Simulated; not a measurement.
# SbAs: single points about a listed cell, part 2 of 2

How do energy, forces, pressure and gap of SbAs change under random distortions, further strains and shifts, swapped elements? Each case is one self-consistent run.

DFT PBE, scalar-relativistic, plane waves, PAW.

### 8 Substitution of an element, cell strained: Sb → N

input.yaml reads:

```yaml
crystal:
  lattice:
    - [1.6302847306, 0.941245328, 2.9259121971]
    - [-1.6302847306, 0.941245328, 2.9259121971]
    - [0.0, -1.8824906561, 2.9259121971]
  atoms:
    - { symbol: "N", position: [0.5, 0.5, 0.5] }
    - { symbol: As, position: [0.0, 0.0, 0.0] }
basis:
  ecutwfc: 420
kpoints:
  mp_grid: { grid: [15, 15, 15] }
hamiltonian:
  xc: pbe
scf:
  occupations: { method: gaussian, width: 0.01 }
output:
  forces: true
  stress: true
  eigenvalues: true
```

Launch:

```bash
$ dft run input.yaml --threads 1 --pin off --max-ram 1331MiB --backend cpu --events-out ev --progress --plain --runs-dir out
```

What it wrote (excerpt; [...] marks lines left out):

```text
Warning: RAYON_NUM_THREADS=1 ignored (pool sized by the plan → 1); use --threads N
[...]
Pseudopotentials: kind: paw
Pseudopotential: N, paw, valence charge 5, recommended cutoff 420 eV (normal), N.paw
Pseudopotential: As, paw, valence charge 15, recommended cutoff 420 eV (normal), As.paw
Functional definition: PBE
[...]
Crystal: 2 atoms, lattice volume = 26.939 Å³
Basis set: ecut = 420 eV, 543 PW (Γ), exchange–correlation on 48×48×48 points (8 copies of the dense FFT grid, shifted against one another)
Bands: 14, of which v1, the nominal top of the filled ones, is band 10 counted from 1 (9 counted from 0)
Symmetry: 12 space group operations
Space group: R-3m (ITA 166), of the structure as read, at distance tolerance 3.0e-5 Å
k-points: 344 of 3375
[...]
SCF iter   1: F=—  HF=-5237.922187 eV  |F-HF|=—  |Δ(HF+E_count)|=         —  Δρ=5.09e-3  dr2=7.39e-3  ethr=1.77e-3  ⟨swp⟩=5.8  Hψ=24189  notcnv=0
[...]
SCF iter   6: F=-5237.920978 eV  HF=-5237.920978 eV  |F-HF|=3.58e-9  |Δ(HF+E_count)|=   1.28e-7  Δρ=4.84e-6  dr2=3.50e-9  ethr=4.21e-10  ⟨swp⟩=2.4  Hψ=17440  notcnv=0
[...]
SCF converged after 6 iterations
Free energy (F): -5237.920978 eV
[...]
E sigma→0 (E₀):  -5237.920954 eV
Entropy (-TS):   -0.000047 eV (-0.024 meV/atom)
Fermi energy:    11.039754 eV
[...]
--- Forces (eV/Å), atoms counted from 1 ---
  atom   1  N      0.00000000     0.00000000    -0.00000000
  atom   2  As     0.00000000     0.00000000    -0.00000000
[...]
--- Stress (GPa, compression-positive) ---
       -8.968868       0.000000      -0.000000
        0.000000      -8.968868       0.000000
       -0.000000       0.000000     -24.012665
  P = ⅓ Tr σ = -13.9835 GPa (-139.835 kbar)
--- Band table (eV; the first three rows and the last of 344) ---
  k-point 0: bands = ["-25.7249", "-25.7186", "-25.7186", "-25.7070", "-25.7070", "-6.0089", "4.4955", "8.0358", "9.2239", "9.2239", "15.9671", "15.9671", "16.1436", "19.5585"]
[...]
```

Run time: 3.8 s. Hardware: 1 thread of an x86-64 CPU, shared host; peak memory 0.45 GiB.

### 9 Variant: basis.precision f64, mp_grid.shift [0.5, 0.5, 0.5], chi_scale 0.1, eigensolver.kind davidson

Changes to input.yaml since step 8:

```diff
@@ -10,4 +10,5 @@
   ecutwfc: 420
+  precision: f64
 kpoints:
-  mp_grid: { grid: [15, 15, 15] }
+  mp_grid: { grid: [15, 15, 15], shift: [0.5, 0.5, 0.5] }
 hamiltonian:
@@ -16,5 +17,7 @@
   occupations: { method: gaussian, width: 0.01 }
+  initial_density: { chi_scale: 0.1 }
+  eigensolver: { kind: davidson }
 output:
   forces: true
+  eigenvalues: true
   stress: true
-  eigenvalues: true
```

Launch:

```bash
$ dft run input.yaml --threads 1 --pin off --max-ram 1331MiB --backend cpu --events-out ev --progress --plain --runs-dir out
```

What it wrote (excerpt; [...] marks lines left out):

```text
Warning: RAYON_NUM_THREADS=1 ignored (pool sized by the plan → 1); use --threads N
[...]
[... 4 set-up lines as earlier in the session ...]
[...]
Crystal: 2 atoms, lattice volume = 26.939 Å³
Basis set: ecut = 420 eV, 543 PW (Γ), exchange–correlation on 48×48×48 points (8 copies of the dense FFT grid, shifted against one another)
Bands: 14, of which v1, the nominal top of the filled ones, is band 10 counted from 1 (9 counted from 0)
[... 2 set-up lines as earlier in the session ...]
k-points: 344 of 3375
[...]
SCF iter   1: F=—  HF=-5238.113588 eV  |F-HF|=—  |Δ(HF+E_count)|=         —  Δρ=5.69e-2  dr2=1.24e0  ethr=1.00e-1  ⟨swp⟩=6.2  Hψ=12906  notcnv=0
[...]
SCF iter   6: F=-5237.921886 eV  HF=-5237.921886 eV  |F-HF|=5.02e-9  |Δ(HF+E_count)|=   1.26e-5  Δρ=1.16e-5  dr2=2.38e-8  ethr=1.98e-8  ⟨swp⟩=3.0  Hψ=10058  notcnv=0  defer=2
[...]
SCF converged after 6 iterations
Free energy (F): -5237.921886 eV
[...]
E sigma→0 (E₀):  -5237.921871 eV
Entropy (-TS):   -0.000029 eV (-0.014 meV/atom)
Fermi energy:    11.061479 eV
[...]
--- Forces (eV/Å), atoms counted from 1 ---
  atom   1  N      0.00000000     0.00000000    -0.00000000
  atom   2  As     0.00000000     0.00000000    -0.00000000
[...]
--- Stress (GPa, compression-positive) ---
       -9.089369      -0.000000      -0.000000
       -0.000000      -9.089369       0.000000
       -0.000000       0.000000     -23.874060
  P = ⅓ Tr σ = -14.0176 GPa (-140.176 kbar)
--- Band table (eV; the first three rows and the last of 344) ---
  k-point 0: bands = ["-25.7265", "-25.7193", "-25.7193", "-25.7082", "-25.7082", "-5.9930", "4.4100", "8.1020", "9.2259", "9.2259", "15.9270", "15.9270", "16.0717", "19.5912"]
[...]
```

It took 6.2 s on 1 thread of an x86-64 CPU, shared host; peak memory 0.39 GiB.

| run | ending | energy change | pressure (GPa) | gap (eV) | force (eV/Å) | cycles | time |
| --- | --- | --- | --- | --- | --- | --- | --- |
| step 8 | converged | 0 | -14.0 | 0.00 | 0.00 | 6 | 3.8 s |
| variant | converged | -0.5 meV/atom | -14.0 | 0.00 | 0.00 | 6 | 6.2 s |

Changing the arithmetic precision, k-point mesh, start and solver hardly moves the energy: -0.5 meV/atom. Cost: 6.2 s against 3.8 s.

### 10 A change within the space group

Against the listed cell: strain xx, yy, zz, yz, xz, xy = +2.5, +2.5, +4.0, +0.0, +0.0, +0.0 %.

input.yaml reads:

```yaml
crystal:
  lattice:
    - [2.0639531915, 1.1916239307, 3.7584126252]
    - [-2.0639531915, 1.1916239307, 3.7584126252]
    - [0.0, -2.3832478615, 3.7584126252]
  atoms:
    - { symbol: Sb, position: [0.5, 0.5, 0.5] }
    - { symbol: As, position: [0.0, 0.0, 0.0] }
basis:
  ecutwfc: 420
kpoints:
  mp_grid: { grid: [12, 12, 12] }
hamiltonian:
  xc: pbe
scf:
  occupations: { method: gaussian, width: 0.1 }
output:
  forces: true
  stress: true
  eigenvalues: true
```

Launch:

```bash
$ dft run input.yaml --threads 1 --pin off --max-ram 1331MiB --backend cpu --events-out ev --progress --plain --runs-dir out
```

What it wrote (excerpt; [...] marks lines left out):

```text
Warning: RAYON_NUM_THREADS=1 ignored (pool sized by the plan → 1); use --threads N
[...]
[... 4 set-up lines as earlier in the session ...]
[...]
Crystal: 2 atoms, lattice volume = 55.462 Å³
Basis set: ecut = 420 eV, 1081 PW (Γ), exchange–correlation on 60×60×60 points (8 copies of the dense FFT grid, shifted against one another)
Bands: 19, of which v1, the nominal top of the filled ones, is band 15 counted from 1 (14 counted from 0)
[... 1 set-up line as earlier in the session ...]
Space group: R-3m (ITA 166), of the structure as read, at distance tolerance 3.8e-5 Å
k-points: 189 of 1728
[...]
SCF iter   1: F=—  HF=-11340.360589 eV  |F-HF|=—  |Δ(HF+E_count)|=         —  Δρ=7.33e-4  dr2=2.85e-4  ethr=1.77e-3  ⟨swp⟩=5.8  Hψ=17383  notcnv=0
[...]
SCF iter   6: F=-11340.359509 eV  HF=-11340.359509 eV  |F-HF|=7.46e-10  |Δ(HF+E_count)|=   8.55e-8  Δρ=6.18e-6  dr2=3.44e-8  ethr=3.33e-10  ⟨swp⟩=5.1  Hψ=14213  notcnv=0
[...]
SCF converged after 6 iterations
Free energy (F): -11340.359509 eV
[...]
E sigma→0 (E₀):  -11340.357174 eV
Entropy (-TS):   -0.004670 eV (-2.335 meV/atom)
Fermi energy:    8.929574 eV
[...]
--- Forces (eV/Å), atoms counted from 1 ---
  atom   1  Sb     0.00000000    -0.00000000     0.00000000
  atom   2  As    -0.00000000     0.00000000     0.00000000
[...]
--- Stress (GPa, compression-positive) ---
       -4.193550      -0.000000      -0.000000
       -0.000000      -4.193550       0.000000
        0.000000       0.000000      -8.610814
  P = ⅓ Tr σ = -5.6660 GPa (-56.660 kbar)
--- Band table (eV; the first three rows and the last of 189) ---
  k-point 0: bands = ["-26.6587", "-26.6532", "-26.6532", "-26.6325", "-26.6325", "-20.2527", "-20.2478", "-20.2478", "-20.2455", "-20.2455", "-3.7255", "3.2791", "6.6474", "7.8824", "7.8824", "12.1982", "12.1982", "12.6932", "13.8236"]
[...]
```

It took 8.2 s on 1 thread of an x86-64 CPU, shared host; peak memory 0.5 GiB.

### 11 Changing settings: xc_grid 3, xc pbesol, ecutwfc left out

Changes to input.yaml since step 10:

```diff
@@ -9,3 +9,3 @@
 basis:
-  ecutwfc: 420
+  xc_grid: 3
 kpoints:
@@ -13,3 +13,3 @@
 hamiltonian:
-  xc: pbe
+  xc: pbesol
 scf:
@@ -18,3 +18,3 @@
   forces: true
+  eigenvalues: true
   stress: true
-  eigenvalues: true
```

Launch:

```bash
$ dft run input.yaml --threads 1 --pin off --max-ram 1331MiB --backend cpu --events-out ev --progress --plain --runs-dir out
```

What it wrote (excerpt; [...] marks lines left out):

```text
Warning: RAYON_NUM_THREADS=1 ignored (pool sized by the plan → 1); use --threads N
[...]
[... 3 set-up lines as earlier in the session ...]
Functional definition: PBEsol
[...]
Crystal: 2 atoms, lattice volume = 55.462 Å³
Basis set: ecut = 420 eV, 1081 PW (Γ), exchange–correlation on 90×90×90 points (27 copies of the dense FFT grid, shifted against one another)
Bands: 19, of which v1, the nominal top of the filled ones, is band 15 counted from 1 (14 counted from 0)
[... 2 set-up lines as earlier in the session ...]
k-points: 189 of 1728
[...]
SCF iter   1: F=—  HF=-11220.778904 eV  |F-HF|=—  |Δ(HF+E_count)|=         —  Δρ=2.32e-3  dr2=4.71e-3  ethr=1.77e-3  ⟨swp⟩=5.8  Hψ=17444  notcnv=0
[...]
SCF iter   7: F=-11220.776210 eV  HF=-11220.776210 eV  |F-HF|=7.44e-9  |Δ(HF+E_count)|=   9.25e-8  Δρ=5.64e-6  dr2=1.61e-8  ethr=1.80e-10  ⟨swp⟩=5.2  Hψ=14218  notcnv=0
[...]
SCF converged after 7 iterations
Free energy (F): -11220.776210 eV
[...]
E sigma→0 (E₀):  -11220.773840 eV
Entropy (-TS):   -0.004740 eV (-2.370 meV/atom)
Fermi energy:    8.776675 eV
[...]
--- Forces (eV/Å), atoms counted from 1 ---
  atom   1  Sb     0.00000000     0.00000000    -0.00000000
  atom   2  As     0.00000000     0.00000000     0.00000000
[...]
--- Stress (GPa, compression-positive) ---
       -6.753889       0.000000       0.000000
        0.000000      -6.753889       0.000000
        0.000000       0.000000     -11.216670
  P = ⅓ Tr σ = -8.2415 GPa (-82.415 kbar)
--- Band table (eV; the first three rows and the last of 189) ---
  k-point 0: bands = ["-26.8164", "-26.8113", "-26.8113", "-26.7910", "-26.7910", "-20.2959", "-20.2909", "-20.2909", "-20.2903", "-20.2903", "-3.8799", "3.1170", "6.5077", "7.7495", "7.7495", "12.0485", "12.0485", "12.5320", "13.6286"]
[...]
```

Run time: 7.4 s. Hardware: 1 thread of an x86-64 CPU, shared host; peak memory 0.54 GiB.

| run | ending | energy change | pressure (GPa) | gap (eV) | force (eV/Å) | cycles | time |
| --- | --- | --- | --- | --- | --- | --- | --- |
| step 10 | converged | - | -5.7 | 0.00 | 0.00 | 6 | 8.2 s |
| variant | converged | not comparable | -8.2 | 0.00 | 0.00 | 7 | 7.4 s |

Total energies don't compare across a change of functional; the pressure goes from -5.7 to -8.2 GPa. The numerical grids changed too.

### 12 Results

The summary covers parts 1 to 2.

| step | case | energy (meV/atom) | pressure (GPa) | largest force (eV/Å) | gap on the mesh (eV) |
| --- | --- | --- | --- | --- | --- |
| 2 | a random distortion, cell strained | +0.0 | -1.8 | 0.79 | 0.00 |
| 4 | a change within the space group | -6.1* | 4.1 | 0.00 | 0.00 |
| 8 | substitution of an element, cell strained: Sb → N | n/a | -14.0 | 0.00 | 0.00 |
| 10 | a change within the space group | +53.2* | -5.7 | 0.00 | 0.00 |

Energies are counted from step 2, with the smearing taken to zero; a star marks another k mesh, which can shift energies by itself, so starred rows don't rank against the others. Other atoms or functionals have another zero of energy (n/a). A gap of 0.00 means none on the mesh at this level.

In words: Among the distorted cells of the listed formula and level the largest force, 0.79 eV/Å, comes in step 2, shared by 2 atoms. The distorted cells of the listed formula and level show no gap on the mesh. Spin-orbit coupling is left out for Sb.
